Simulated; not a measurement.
Runs of the program on La3AlC. It takes space group Pm-3m (No. 221, cubic). Conventional cell: a = 5.205 Å, b = 5.205 Å, c = 5.205 Å, α = 90.00°, β = 90.00°, γ = 90.00°. Around La (site symmetry 4/mmm) lie 2 C at 2.60 Å. Al (site symmetry m-3m) has 12 La at 3.68 Å as nearest neighbours. Around C (site symmetry m-3m) lie 6 La at 2.60 Å. The cell comes from a database or a generator and needn't be the stable form of this composition.

```tsv
level	U	hubbard projectors	double counting	gap on the mesh (eV)	pressure (GPa)	relaxed volume (Å³/atom)
LDA+U	La f U = 1 eV	ortho-atomic (the default)	fll (the default)	none	0.0	26.38
LDA+U	La f U = 3 eV	ortho-atomic (the default)	fll (the default)	none	0.0	(b)
LDA+U	La f U = 8 eV	ortho-atomic (the default)	fll (the default)	none	0.0	27.17
LDA+U	La f U = 4 eV	ortho-atomic (the default)	fll (the default)	none	0.0	26.77
LDA+U	La f U = 6 eV	ortho-atomic (the default)	fll (the default)	none	0.0	26.99
LDA+U	La f U = 5 eV	ortho-atomic (the default)	fll (the default)	none	0.0	(c)
LDA+U	La f U = 2 eV	ortho-atomic (the default)	fll (the default)	none	0.0	26.52
LDA	-	-	-	none	0.0	(a)
```

Alike in all rows: task relaxation of cell and atoms; potentials or basis built-in PAW; no spin polarisation; cell relaxed; k mesh 5 × 5 × 5; cutoff (eV) 420; smearing fermi-dirac 0.05 eV.

**Question.** Fill in the values left out.

**Answer.** (a) 26.24; (b) 26.67; (c) 26.89.

Caveats: the plane-wave basis is chosen anew once the cell has moved, so the energies of steps on either side of that aren't comparable; the PAW data sets come from PBE, with cores solved anew for the run's functional, which leaves a small shift of forces and pressure; the magnetic or orbital state may not be the lowest (some runs); U without spin polarisation on a metal has little footing (some runs); the U is typed as a test and isn't derived for this compound (some runs).

A k mesh can miss the band edges, and the runs leave out spin-orbit coupling on La.

A gap of «none» marks a metal or a gap under the smearing width.

Not every run made on this cell is shown here.

Wall-clock times with 5 atoms in the input: LDA cell relaxation, 10 s; LDA+U cell relaxation (7 runs), 13 to 14 s each. They ran on 2 threads of Intel Xeon Platinum 8175M (Skylake/Cascade Lake). Launch command: `dft run input.yaml --threads 2 --pin off --max-ram 5632MiB --backend cpu --events-out ev --progress --plain --runs-dir out`. Each time covers all that its run computed. The hosts were shared with other jobs. The program was a development build.
